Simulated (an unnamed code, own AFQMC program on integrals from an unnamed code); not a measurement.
# W2 (singlet): AFQMC on the coupled-cluster ladder at distance W1–W2 = 4.350 Å, def2-SVP, part 2 of 2

unnamed code, Gaussian basis, and an in-house AFQMC program on its integrals; all values are calculated; def2-SVP, frozen cores.

## (5) PBE0 (unrestricted)

Contents of in.yaml:

```yaml
crystal:
  periodic: [false, false, false]
  atoms:
    - {symbol: W, position_ang: [0.000000, 0.000000, 0.000000]}
    - {symbol: W, position_ang: [0.000000, 0.000000, 4.350000]}
basis:
  gaussian: {orbitals: def2-SVP}
magnetization: {spin_polarized: true, initial_magnetization: 0}
hamiltonian: {xc: {name: PBE0}}
output: {orbitals: {seedname: orbitals}}
```

Started as:

```
$ dft run in.yaml --threads 1 --pin off --events-out ev --progress --plain --max-ram 5632MiB --backend cpu
```

Output, shortened:

```text
Functional definition: PBE0
  name "PBE0"
  cite "Adamo & Barone, J. Chem. Phys. 110, 6158 (1999) doi:10.1063/1.478522"
  cite "Perdew, Burke & Ernzerhof, Phys. Rev. Lett. 77, 3865 (1996) doi:10.1103/PhysRevLett.77.3865"
  parent pbe
[...]
634 factors; integrals over basis functions are off by at most 5.5e-4 eV
[...]
mean field -3642.65268131 eV, -133.8650169594 hartree, gradient 4.6e-6 eV, S^2 5.886473; 41 other end points of the search recorded, 0 dependent functions left out
reference -3642.65271367 eV, -133.8650181487 hartree; 14, 14 occupied and 50, 50 virtual orbitals, 634 factors
Total energy: -3642.65271367 eV, -133.8650181487 hartree
```

It took 3.8 min on 1 thread of AMD EPYC 7R13 (Zen 3), shared host; peak memory 1.7 GiB.

From the report: ⟨S²⟩ of the determinant 5.886 (pure singlet: 0.00). The determinant is far from a pure spin state, so its energy mixes those of several spin states (harmless only where they are near-degenerate, as at dissociation).

## (6) B3LYP (unrestricted)

in.yaml: that of step 5 with these lines changed.

```diff
@@ -8,3 +8,2 @@
 magnetization: {spin_polarized: true, initial_magnetization: 0}
-hamiltonian: {xc: {name: PBE0}}
-output: {orbitals: {seedname: orbitals}}
+hamiltonian: {xc: {name: B3LYP}}
```

Launched as before.

Output, shortened:

```text
Functional definition: B3LYP
  name "B3LYP"
  cite "Stephens, Devlin, Chabalowski & Frisch, J. Phys. Chem. 98, 11623 (1994) doi:10.1021/j100096a001"
  cite "Becke, Phys. Rev. A 38, 3098 (1988) doi:10.1103/PhysRevA.38.3098"
  cite "Lee, Yang & Parr, Phys. Rev. B 37, 785 (1988) doi:10.1103/PhysRevB.37.785"
  cite "Vosko, Wilk & Nusair, Can. J. Phys. 58, 1200 (1980) doi:10.1139/p80-159"
[...]
634 factors; integrals over basis functions are off by at most 5.5e-4 eV
[...]
mean field -3643.65705919 eV, -133.9019271659 hartree, gradient 7.0e-6 eV, S^2 5.796800; 32 other end points of the search recorded, 0 dependent functions left out
reference -3643.65726654 eV, -133.9019347859 hartree; 14, 14 occupied and 50, 50 virtual orbitals, 634 factors
Total energy: -3643.65726654 eV, -133.9019347859 hartree
```

It took 4.8 min on 1 thread of AMD EPYC 7R13 (Zen 3), shared host; peak memory 1.7 GiB.

From the report: ⟨S²⟩ of the determinant 5.797 (pure singlet: 0.00). The determinant is far from a pure spin state, so its energy mixes those of several spin states (harmless only where they are near-degenerate, as at dissociation).

## (7) UHF

in.yaml: that of step 6 with these lines changed.

```diff
@@ -8,2 +8,3 @@
 magnetization: {spin_polarized: true, initial_magnetization: 0}
-hamiltonian: {xc: {name: B3LYP}}
+hamiltonian: {xc: hf}
+output: {orbitals: {seedname: orbitals}}
```

Started as:

```
$ dft run in.yaml --threads 1 --pin off --events-out ev --progress --plain --max-ram 16896MiB --backend cuda --devices 0, --max-vram 18GiB
```

Output, shortened:

```text
Functional definition: HF
  name "HF"
  cite "Fock, Z. Phys. 61, 126 (1930) doi:10.1007/BF01340294"
  parent pbe
[...]
634 factors; integrals over basis functions are off by at most 5.5e-4 eV
[...]
mean field -3611.20317143 eV, -132.7092687887 hartree, gradient 2.4e-6 eV, S^2 5.964146; 13 other end points of the search recorded, 0 dependent functions left out
reference -3611.20317143 eV, -132.7092687887 hartree; 14, 14 occupied and 50, 50 virtual orbitals, 634 factors
Total energy: -3611.20317143 eV, -132.7092687887 hartree
```

It took 3.1 s on 1 × NVIDIA H100 80GB HBM3 with 1 thread of AMD EPYC 7R13 (Zen 3), shared host; peak host memory 1.7 GiB.

From the report: ⟨S²⟩ of the determinant 5.964 (pure singlet: 0.00). The determinant is far from a pure spin state, so its energy mixes those of several spin states (harmless only where they are near-degenerate, as at dissociation).

## (8) CCSD(T) on UHF

in.yaml: that of step 7 with these lines changed.

```diff
@@ -8,3 +8,2 @@
 magnetization: {spin_polarized: true, initial_magnetization: 0}
-hamiltonian: {xc: hf}
-output: {orbitals: {seedname: orbitals}}
+correlation: {method: ccsd_t, electrons: outside_noble_gas, hamiltonian_folder: ham}
```

Launched as before.

Output, shortened:

```text
Functional definition: HF
  name "HF"
  cite "Fock, Z. Phys. 61, 126 (1930) doi:10.1007/BF01340294"
  parent pbe
[...]
634 factors; integrals over basis functions are off by at most 5.5e-4 eV
[...]
mean field -3611.20317143 eV, -132.7092687887 hartree, gradient 2.4e-6 eV, S^2 5.964146; 54 other end points of the search recorded, 0 dependent functions left out
determinant -3611.20317143 eV, -132.7092687887 hartree, with singles and doubles -3614.59945597 eV, -132.8340799434 hartree
determinant -3609.10381331 eV, -132.6321188008 hartree, with singles and doubles -3613.40192507 eV, -132.7900714947 hartree
determinant -3609.03660694 eV, -132.6296490121 hartree, with singles and doubles -3613.33397952 eV, -132.7875745417 hartree
determinant -3609.03602934 eV, -132.6296277856 hartree, with singles and doubles -3613.33341818 eV, -132.7875539127 hartree
[...]
determinant -3602.35360672 eV, -132.3840532842 hartree, with singles and doubles -3608.20928931 eV, -132.5992456501 hartree
determinant -3588.79914054 eV, -131.8859358395 hartree, with singles and doubles -3603.99279397 eV, -132.4442923043 hartree
determinant -3588.47164368 eV, -131.8739005517 hartree, with singles and doubles -3603.90445584 eV, -132.4410459381 hartree
8 core orbitals not correlated: weight in the atoms' cores, before any rotation towards them, 0.999 or more for the frozen orbitals, at most 0.000 for the correlated occupied ones
reference -3611.20317143 eV, -132.7092687887 hartree; 6, 6 occupied and 50, 50 virtual orbitals, 634 factors
second order -2.95793693 eV of doubles, -0.00000000 eV of singles
cycle   1  -3.39688730 eV  change   -1.4e-2 eV  update   8.7e-3
[...]
cycle  16  -3.40048757 eV  change   -1.1e-6 eV  update   1.3e-5
perturbative correction -0.04527109 eV, -0.0016636819 hartree
Total energy: -3614.64893009 eV, -132.8358980837 hartree
```

Run time: 28 s. Hardware: 1 × NVIDIA H100 80GB HBM3 with 1 thread of AMD EPYC 7R13 (Zen 3), shared host; peak host memory 1.7 GiB.

From the report: ⟨S²⟩ of the determinant 5.964 (pure singlet: 0.00); correlation -3.4458 eV; T1 0.011; largest double amplitude 0.04. The determinant is far from a pure spin state, so its energy mixes those of several spin states (harmless only where they are near-degenerate, as at dissociation).

This run also writes the integrals to the folder ham.

## (9) CCSDT(Q) on UHF

in.yaml: that of step 8 with these lines changed.

```diff
@@ -8,2 +8,2 @@
 magnetization: {spin_polarized: true, initial_magnetization: 0}
-correlation: {method: ccsd_t, electrons: outside_noble_gas, hamiltonian_folder: ham}
+correlation: {method: ccsdt_q, electrons: outside_noble_gas}
```

The command is unchanged.

Output, shortened:

```text
Functional definition: HF
  name "HF"
  cite "Fock, Z. Phys. 61, 126 (1930) doi:10.1007/BF01340294"
  parent pbe
[...]
1159 factors; integrals over basis functions are off by at most 9.8e-8 eV
[...]
mean field -3611.20317401 eV, -132.7092688833 hartree, gradient 2.3e-6 eV, S^2 5.964146; 41 other end points of the search recorded, 0 dependent functions left out
determinant -3611.20317401 eV, -132.7092688833 hartree, with singles and doubles -3614.59941028 eV, -132.8340782645 hartree
determinant -3609.10382742 eV, -132.6321193194 hartree, with singles and doubles -3613.40190476 eV, -132.7900707482 hartree
determinant -3609.03661375 eV, -132.6296492623 hartree, with singles and doubles -3613.33395302 eV, -132.7875735677 hartree
determinant -3609.03603600 eV, -132.6296280306 hartree, with singles and doubles -3613.33339226 eV, -132.7875529601 hartree
[...]
determinant -3603.83927266 eV, -132.4386505001 hartree, with singles and doubles -3609.16246162 eV, -132.6342740863 hartree
determinant -3588.47170455 eV, -131.8739027885 hartree, with singles and doubles -3603.90451161 eV, -132.4410479873 hartree
determinant -3589.88206741 eV, -131.9257326678 hartree, with singles and doubles -3606.28636485 eV, -132.5285794795 hartree
8 core orbitals not correlated: weight in the atoms' cores, before any rotation towards them, 0.999 or more for the frozen orbitals, at most 0.000 for the correlated occupied ones
reference -3611.20317401 eV, -132.7092688833 hartree; 6, 6 occupied and 50, 50 virtual orbitals, 1159 factors
second order -2.95789395 eV of doubles, -0.00000000 eV of singles
cycle   1  -3.31752887 eV  change   -3.6e-1 eV  update   4.9e-2
[...]
cycle   6  -3.45686420 eV  change   -5.3e-8 eV  update   9.0e-7
perturbative correction -0.00147762 eV, -0.0000543016 hartree
Total energy: -3614.66151583 eV, -132.8363606013 hartree
```

Wall time 29 s (1 × NVIDIA H100 80GB HBM3 with 1 thread of AMD EPYC 7R13 (Zen 3), shared host); peak host memory 1.7 GiB.

From the report: ⟨S²⟩ of the determinant 5.964 (pure singlet: 0.00); correlation -3.4583 eV; T1 0.012; largest double amplitude 0.04. The determinant is far from a pure spin state, so its energy mixes those of several spin states (harmless only where they are near-degenerate, as at dissociation).

## (10) Phaseless AFQMC, CISD trial on UHF

It reads the integrals that the CCSD(T) run on this determinant wrote.

Started as:

```
$ afqmc ham --method phaseless --trial cisd --walkers 4000 --populations 20 --least-time 60 --time-step 0.005 --steps-per-block 50 --equilibration-blocks 40 --max-blocks 4000 --target-error 0.00042 --factor-cut 1e-05 --start spin_pure --seed 9361 --release-times 0.24,0.6,1.2,2,3,4.2 --release-step 0.04 --release-every 3 --taylor-order 6
```

Output:

```text
orbitals 56  electrons 6 6  factors 453 of 634
reference energy -132.70926879 Eh
CCSD correlation -0.12496570 Eh in 20 cycles, weight of the determinant in the CISD state 0.9282
energy of the start -132.826775 Eh
 block  time / (1/Eh)  mean weight  energy / Eh
     1     0.250  0.9999  -132.828403
     2     0.500  0.9999  -132.830362
     3     0.750  0.9999  -132.832088
     4     1.000  1.0000  -132.833390
     5     1.250  1.0000  -132.834290
     6     1.500  1.0000  -132.834923
     7     1.750  1.0001  -132.835293
     8     2.000  0.9999  -132.835782
     9     2.250  1.0001  -132.835929
    10     2.500  1.0003  -132.836054
    11     2.750  1.0000  -132.836397
    13     3.250  1.0003  -132.836761
    15     3.750  1.0001  -132.837184
    17     4.250  0.9998  -132.837502
    19     4.750  1.0001  -132.837243
    21     5.250  0.9999  -132.837486
    23     5.750  1.0000  -132.836927
    25     6.250  1.0000  -132.836801
    27     6.750  1.0002  -132.837188
    29     7.250  1.0000  -132.836712
    31     7.750  1.0001  -132.836862
    33     8.250  1.0000  -132.836965
    35     8.750  1.0000  -132.836678
    37     9.250  1.0001  -132.836455
    39     9.750  1.0000  -132.836518
    41    10.250  1.0001  -132.836259
    43    10.750  1.0000  -132.836614
    45    11.250  1.0001  -132.836865
    47    11.750  1.0000  -132.836329
    49    12.250  0.9999  -132.836170
    51    12.750  0.9998  -132.836735
    53    13.250  0.9998  -132.836262
    55    13.750  0.9998  -132.836659
    57    14.250  1.0001  -132.836286
    59    14.750  0.9998  -132.836706
    61    15.250  1.0000  -132.836572
    63    15.750  0.9997  -132.836771
    65    16.250  1.0000  -132.836147
    67    16.750  0.9999  -132.836503
    69    17.250  1.0001  -132.836543
    71    17.750  0.9998  -132.836641
    73    18.250  1.0003  -132.835949
    75    18.750  0.9998  -132.836427
    77    19.250  1.0000  -132.836083
    79    19.750  0.9999  -132.835755
    81    20.250  0.9996  -132.835928
    83    20.750  1.0001  -132.835849
    85    21.250  1.0003  -132.836315
    87    21.750  0.9996  -132.835911
    89    22.250  1.0001  -132.836016
error from the spread of 20 populations
released: time / (1/Eh)  energy / Eh  error  mean overlap
  0.24  -132.836448  0.000081  0.9982
  0.60  -132.836703  0.000072  0.9925
  1.20  -132.836796  0.000091  0.9930
  2.00  -132.836971  0.000120  0.9903
  3.00  -132.837014  0.000144  0.9855
  4.20  -132.836413  0.001227  0.9833
energy -132.836377 +/- 0.000071 Eh
```

Hardware: 1 × NVIDIA H100 80GB HBM3 with 2 threads of AMD EPYC 7R13 (Zen 3), shared host.

Energy -3614.6620 ± 0.0019 eV. Caveats: constraint bias not in the error.

## (11) All levels side by side

On the UHF determinant, counted from CCSDT(Q) (a yardstick, not exact):

| level | energy (eV) | from CCSDT(Q) (kJ/mol) | statistical error (kJ/mol) |
| --- | --- | --- | --- |
| HF | -3611.2032 | +333.7 |  |
| MP2 | -3614.1611 | +48.3 |  |
| CCSD | -3614.6037 | +5.6 |  |
| CCSD(T) | -3614.6489 | +1.2 |  |
| CCSDT(Q) | -3614.6615 | 0.0 |  |
| Phaseless AFQMC, CISD trial, step 0.005, 4000 walkers | -3614.6620 | 0.0 | 0.2 |

The functionals' totals stand on their own zeros and serve differences with other points: PBE -3644.714 eV; PBE0 -3642.653 eV; B3LYP -3643.657 eV.

## (12) What came out

This closing draws on all 2 parts.

| quantity | value |
| --- | --- |
| CCSD(T) on UHF from CCSDT(Q) | +1.2 kJ/mol |
| Phaseless AFQMC, CISD trial on UHF from CCSDT(Q) | 0.0 ± 0.2 kJ/mol |

On UHF the phaseless walk with the CISD trial lies 0.0 kJ/mol from CCSDT(Q), within three error bars. Error bars are statistical and leave out the constraint, the time step and what remains of the start. W carries a core potential, and spin-orbit coupling is left out.
